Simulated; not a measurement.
# BN: a strain scan, part 2 of 2

The task, for BN: strain the cell along the Voigt pattern (1, -1, 0, 0, 0, 0).

DFT PBE+D3(BJ), scalar-relativistic, plane waves, PAW. Earlier steps stand in the parts before.

### Step 8. ε = 0.1500

input.yaml

```yaml
crystal:
  lattice:
    - [0.0, 2.9710184555, 2.16609124]
    - [1.439376915, 0.0, 2.16609124]
    - [1.439376915, 2.9710184555, 0.0]
  atoms:
    - { symbol: B, position: [4.865e-05, 4.865e-05, 0.99995135] }
    - { symbol: "N", position: [0.66665134, 0.66665134, 0.33334866] }
basis:
  ecutwfc: 420
kpoints:
  mp_grid: { grid: [12, 12, 12] }
hamiltonian:
  xc: pbe
  dispersion: d3bj
scf:
  occupations: { method: cold, width: 0.4 }
output:
  forces: true
  stress: true
  eigenvalues: true
```

Launch:

```sh
> dft run input.yaml --threads 1 --pin off --max-ram 2560MiB --backend cpu --events-out ev --progress --plain --runs-dir out
```

Standard output, shortened:

```text
Warning: RAYON_NUM_THREADS=1 ignored (pool sized by the plan → 1); use --threads N
[...]
Pseudopotentials: kind: paw
Pseudopotential: B, paw, valence charge 3, recommended cutoff 420 eV (normal), B.paw
Pseudopotential: N, paw, valence charge 5, recommended cutoff 420 eV (normal), N.paw
Functional definition: PBE
[...]
Crystal: 2 atoms, lattice volume = 18.526 Å³
Basis set: ecut = 420 eV, 359 PW (Γ), exchange–correlation on 50×36×48 points (8 copies of the dense FFT grid, shifted against one another)
Bands: 8, of which v1, the nominal top of the filled ones, is band 4 counted from 1 (3 counted from 0)
Symmetry: 4 space group operations
Space group: Fmm2 (ITA 42), of the structure as read, at distance tolerance 2.6e-5 Å
k-points: 280 of 1728 (time reversal used)
[...]
SCF iter   1: F=—  HF=-541.846737 eV  |F-HF|=—  |Δ(HF+E_count)|=         —  Δρ=2.45e-3  dr2=6.47e-4  ethr=1.77e-3  ⟨swp⟩=5.3  Hψ=14319  notcnv=0
[...]
Free energy (F): -541.847668 eV
F+E_penalty+E_count: -541.847670 eV  (lagrangian_ev)
[...]
E sigma→0 (E₀):  -541.847668 eV
Entropy (-TS):   0.000000 eV (0.000 meV/atom)
Fermi energy:    7.065702 eV
Step filling:    the computed levels leave a gap of 2.3814 eV = 6.0 smearing widths at the electron count; against every level under it full and every level over it empty, smearing changes F+E_penalty+E_count by +7.77e-8 meV and its σ→0 estimate by -2.36e-5 meV
[...]
--- Forces (eV/Å), atoms counted from 1 ---
  atom   1  B      0.00000000     0.00000000     0.37053546
  atom   2  N      0.00000000    -0.00000000    -0.37054117
[...]
--- Stress (GPa, compression-positive) ---
      -91.326233       0.000000      -0.000000
        0.000000       3.801824      -0.000000
       -0.000000      -0.000000     -17.566891
  P = ⅓ Tr σ = -35.0304 GPa (-350.304 kbar)
--- Band table (eV; the first three rows and the last of 280) ---
  k-point 0: bands = ["-12.1247", "2.4430", "3.2791", "3.3412", "9.8827", "13.8083", "15.2496", "15.4132"]
[...]
```

Run time: 9.3 s. Hardware: 1 thread of Intel Xeon at 2.50GHz (Skylake/Cascade Lake), shared host; peak memory 0.36 GiB.

### Step 9. At ε = -0.1125

input.yaml, as its differences from that of step 8:

```diff
@@ -2,5 +2,5 @@
   lattice:
-    - [0.0, 2.9710184555, 2.16609124]
-    - [1.439376915, 0.0, 2.16609124]
-    - [1.439376915, 2.9710184555, 0.0]
+    - [0.0, 3.8885388609, 2.16609124]
+    - [1.1108234888, 0.0, 2.16609124]
+    - [1.1108234888, 3.8885388609, 0.0]
   atoms:
```

Launch:

```sh
> dft run input.yaml --threads 1 --pin off --max-ram 2560MiB --backend cpu --events-out ev --progress --plain --runs-dir out
```

Standard output, shortened:

```text
[...]
SCF converged after 5 iterations
Stability not checked: this state was not tested for a lower state beside it, because cold or Methfessel-Paxton smearing, or corrected tetrahedra, fill the levels in a way that the test cannot read (fill_not_monotonic; see scf.lower_state_search)
Free energy (F): -541.784930 eV
[...]
E sigma→0 (E₀):  -541.784930 eV
Fermi energy:    6.661987 eV
Step filling:    the computed levels leave a gap of 4.1174 eV = 10.3 smearing widths at the electron count; against every level under it full and every level over it empty, smearing changes F+E_penalty+E_count by -2.30e-14 meV and its σ→0 estimate by -1.26e-12 meV
[...]
--- Forces (eV/Å), atoms counted from 1 ---
  atom   1  B      0.00000000     0.00000000    -2.92080680
  atom   2  N      0.00000000     0.00000000     2.92084333
[...]
--- Stress (GPa, compression-positive) ---
      131.740611       0.000000       0.000000
        0.000000      -2.027833       0.000000
        0.000000       0.000000      28.642098
  P = ⅓ Tr σ = 52.7850 GPa (527.850 kbar)
--- Band table (eV; the first three rows and the last of 280) ---
  k-point 0: bands = ["-14.6074", "-1.6111", "2.6270", "3.7648", "8.5522", "15.0694", "18.7985", "19.1246"]
[...]
```

Wall time 8.8 s (1 thread of Intel Xeon at 2.50GHz (Skylake/Cascade Lake), shared host); peak memory 0.36 GiB.

### Step 10. At ε = 0.0750

input.yaml, as its differences from that of step 9:

```diff
@@ -2,5 +2,5 @@
   lattice:
-    - [0.0, 3.8885388609, 2.16609124]
-    - [1.1108234888, 0.0, 2.16609124]
-    - [1.1108234888, 3.8885388609, 0.0]
+    - [0.0, 3.2331671428, 2.16609124]
+    - [1.3455045075, 0.0, 2.16609124]
+    - [1.3455045075, 3.2331671428, 0.0]
   atoms:
```

Launch:

```sh
> dft run input.yaml --threads 1 --pin off --max-ram 2560MiB --backend cpu --events-out ev --progress --plain --runs-dir out
```

Standard output, shortened:

```text
Warning: RAYON_NUM_THREADS=1 ignored (pool sized by the plan → 1); use --threads N
[...]
Pseudopotentials: kind: paw
Pseudopotential: B, paw, valence charge 3, recommended cutoff 420 eV (normal), B.paw
Pseudopotential: N, paw, valence charge 5, recommended cutoff 420 eV (normal), N.paw
Functional definition: PBE
[...]
Crystal: 2 atoms, lattice volume = 18.846 Å³
Basis set: ecut = 420 eV, 373 PW (Γ), exchange–correlation on 54×36×48 points (8 copies of the dense FFT grid, shifted against one another)
Bands: 8, of which v1, the nominal top of the filled ones, is band 4 counted from 1 (3 counted from 0)
Symmetry: 4 space group operations
Space group: Fmm2 (ITA 42), of the structure as read, at distance tolerance 2.7e-5 Å
k-points: 280 of 1728 (time reversal used)
[...]
SCF iter   1: F=—  HF=-542.447882 eV  |F-HF|=—  |Δ(HF+E_count)|=         —  Δρ=2.08e-3  dr2=4.27e-4  ethr=1.77e-3  ⟨swp⟩=5.1  Hψ=14509  notcnv=0
[...]
Free energy (F): -542.448828 eV
F+E_penalty+E_count: -542.448828 eV  (lagrangian_ev)
[...]
E sigma→0 (E₀):  -542.448828 eV
Fermi energy:    6.726320 eV
Step filling:    the computed levels leave a gap of 3.2294 eV = 8.1 smearing widths at the electron count; against every level under it full and every level over it empty, smearing changes F+E_penalty+E_count by -1.46e-10 meV and its σ→0 estimate by -1.60e-8 meV
[...]
--- Forces (eV/Å), atoms counted from 1 ---
  atom   1  B      0.00000000     0.00000000     0.51247631
  atom   2  N      0.00000000    -0.00000000    -0.51247245
[...]
--- Stress (GPa, compression-positive) ---
      -53.612544       0.000000      -0.000000
        0.000000       0.809494      -0.000000
       -0.000000      -0.000000      -8.968411
  P = ⅓ Tr σ = -20.5905 GPa (-205.905 kbar)
--- Band table (eV; the first three rows and the last of 280) ---
  k-point 0: bands = ["-12.8220", "1.0259", "2.9507", "3.0729", "9.6612", "14.6131", "15.4033", "16.2954"]
[...]
```

Wall time 10 s (1 thread of Intel Xeon at 2.50GHz (Skylake/Cascade Lake), shared host); peak memory 0.37 GiB.

### Step 11. ε = -0.0375

input.yaml, as its differences from that of step 10:

```diff
@@ -2,5 +2,5 @@
   lattice:
-    - [0.0, 3.2331671428, 2.16609124]
-    - [1.3455045075, 0.0, 2.16609124]
-    - [1.3455045075, 3.2331671428, 0.0]
+    - [0.0, 3.6263901736, 2.16609124]
+    - [1.2046958962, 0.0, 2.16609124]
+    - [1.2046958962, 3.6263901736, 0.0]
   atoms:
```

Launch:

```sh
> dft run input.yaml --threads 1 --pin off --max-ram 2560MiB --backend cpu --events-out ev --progress --plain --runs-dir out
```

Standard output, shortened:

```text
[...]
SCF converged after 5 iterations
Stability not checked: this state was not tested for a lower state beside it, because cold or Methfessel-Paxton smearing, or corrected tetrahedra, fill the levels in a way that the test cannot read (fill_not_monotonic; see scf.lower_state_search)
Free energy (F): -542.587241 eV
[...]
E sigma→0 (E₀):  -542.587241 eV
Fermi energy:    6.596604 eV
Step filling:    the computed levels leave a gap of 3.9541 eV = 9.9 smearing widths at the electron count; against every level under it full and every level over it empty, smearing changes F+E_penalty+E_count by -5.67e-14 meV and its σ→0 estimate by -5.87e-12 meV
[...]
--- Forces (eV/Å), atoms counted from 1 ---
  atom   1  B      0.00000000     0.00000000    -0.61332626
  atom   2  N      0.00000000     0.00000000     0.61332713
[...]
--- Stress (GPa, compression-positive) ---
       37.470691       0.000000       0.000000
        0.000000      -1.549612       0.000000
        0.000000       0.000000       8.646928
  P = ⅓ Tr σ = 14.8560 GPa (148.560 kbar)
--- Band table (eV; the first three rows and the last of 280) ---
  k-point 0: bands = ["-13.8912", "-0.6690", "2.8314", "3.0641", "8.9594", "15.7310", "16.8105", "17.8151"]
[...]
```

It took 9.8 s on 1 thread of Intel Xeon at 2.50GHz (Skylake/Cascade Lake), shared host; peak memory 0.37 GiB.

### Step 12. Point ε = 0.1312

input.yaml, as its differences from that of step 11:

```diff
@@ -2,5 +2,5 @@
   lattice:
-    - [0.0, 3.6263901736, 2.16609124]
-    - [1.2046958962, 0.0, 2.16609124]
-    - [1.2046958962, 3.6263901736, 0.0]
+    - [0.0, 3.0367303931, 2.16609124]
+    - [1.4158462315, 0.0, 2.16609124]
+    - [1.4158462315, 3.0367303931, 0.0]
   atoms:
```

Launch:

```sh
> dft run input.yaml --threads 1 --pin off --max-ram 2560MiB --backend cpu --events-out ev --progress --plain --runs-dir out
```

Standard output, shortened:

```text
[...]
SCF converged after 5 iterations
Stability not checked: this state was not tested for a lower state beside it, because cold or Methfessel-Paxton smearing, or corrected tetrahedra, fill the levels in a way that the test cannot read (fill_not_monotonic; see scf.lower_state_search)
Free energy (F): -542.023316 eV
F+E_penalty+E_count: -542.023316 eV  (lagrangian_ev)
[...]
E sigma→0 (E₀):  -542.023316 eV
Entropy (-TS):   0.000000 eV (0.000 meV/atom)
Fermi energy:    6.968841 eV
Step filling:    the computed levels leave a gap of 2.5999 eV = 6.5 smearing widths at the electron count; against every level under it full and every level over it empty, smearing changes F+E_penalty+E_count by -2.69e-8 meV and its σ→0 estimate by -4.58e-6 meV
[...]
--- Forces (eV/Å), atoms counted from 1 ---
  atom   1  B     -0.00000000     0.00000000     0.44621389
  atom   2  N     -0.00000000     0.00000000    -0.44622058
[...]
--- Stress (GPa, compression-positive) ---
      -83.361585      -0.000000      -0.000000
       -0.000000       2.964394       0.000000
       -0.000000       0.000000     -15.523595
  P = ⅓ Tr σ = -31.9736 GPa (-319.736 kbar)
--- Band table (eV; the first three rows and the last of 280) ---
  k-point 0: bands = ["-12.2972", "2.0618", "3.2123", "3.2201", "9.8651", "13.9662", "15.1722", "15.6224"]
[...]
```

It took 8.7 s on 1 thread of Intel Xeon at 2.50GHz (Skylake/Cascade Lake), shared host; peak memory 0.36 GiB.

### Step 13. Results of the scan

The scan, with free energies counted from the undisturbed cell:

```tsv
ε	ΔE (meV/atom)	stress on the pattern (GPa)	pressure (GPa)	gap on the mesh (eV)
-0.1500	850.3	-190.37	75.6	3.96
-0.1125	447.3	-133.77	52.8	4.12
-0.0750	186.5	-82.26	32.0	4.05
-0.0375	46.2	-39.02	14.9	3.95
0.0000	0.0	-2.73	0.8	3.85
0.0375	28.3	28.15	-10.9	3.64
0.0750	115.4	54.42	-20.6	3.23
0.1125	248.2	76.65	-28.6	2.83
0.1312	328.1	86.33	-32.0	2.60
0.1500	416.0	95.13	-35.0	2.38
```

### Step 14. What came out

The summary covers parts 1 to 2.

| quantity | value |
| --- | --- |
| slope of the stress at ε = 0, over ±0.0375 | 896 GPa |

What this shows: The settings of these runs were drawn from a wide range and may not be converged. The slope of the stress at zero strain, 896 GPa, estimates C11 + C22 − 2 C12 with clamped ions in this Cartesian frame; letting the atoms relax could not make it stiffer. The step is wide, so higher orders mix in. The undisturbed cell stays the lowest of the sampled points. The gap on the mesh stays between 2.38 and 4.12 eV.
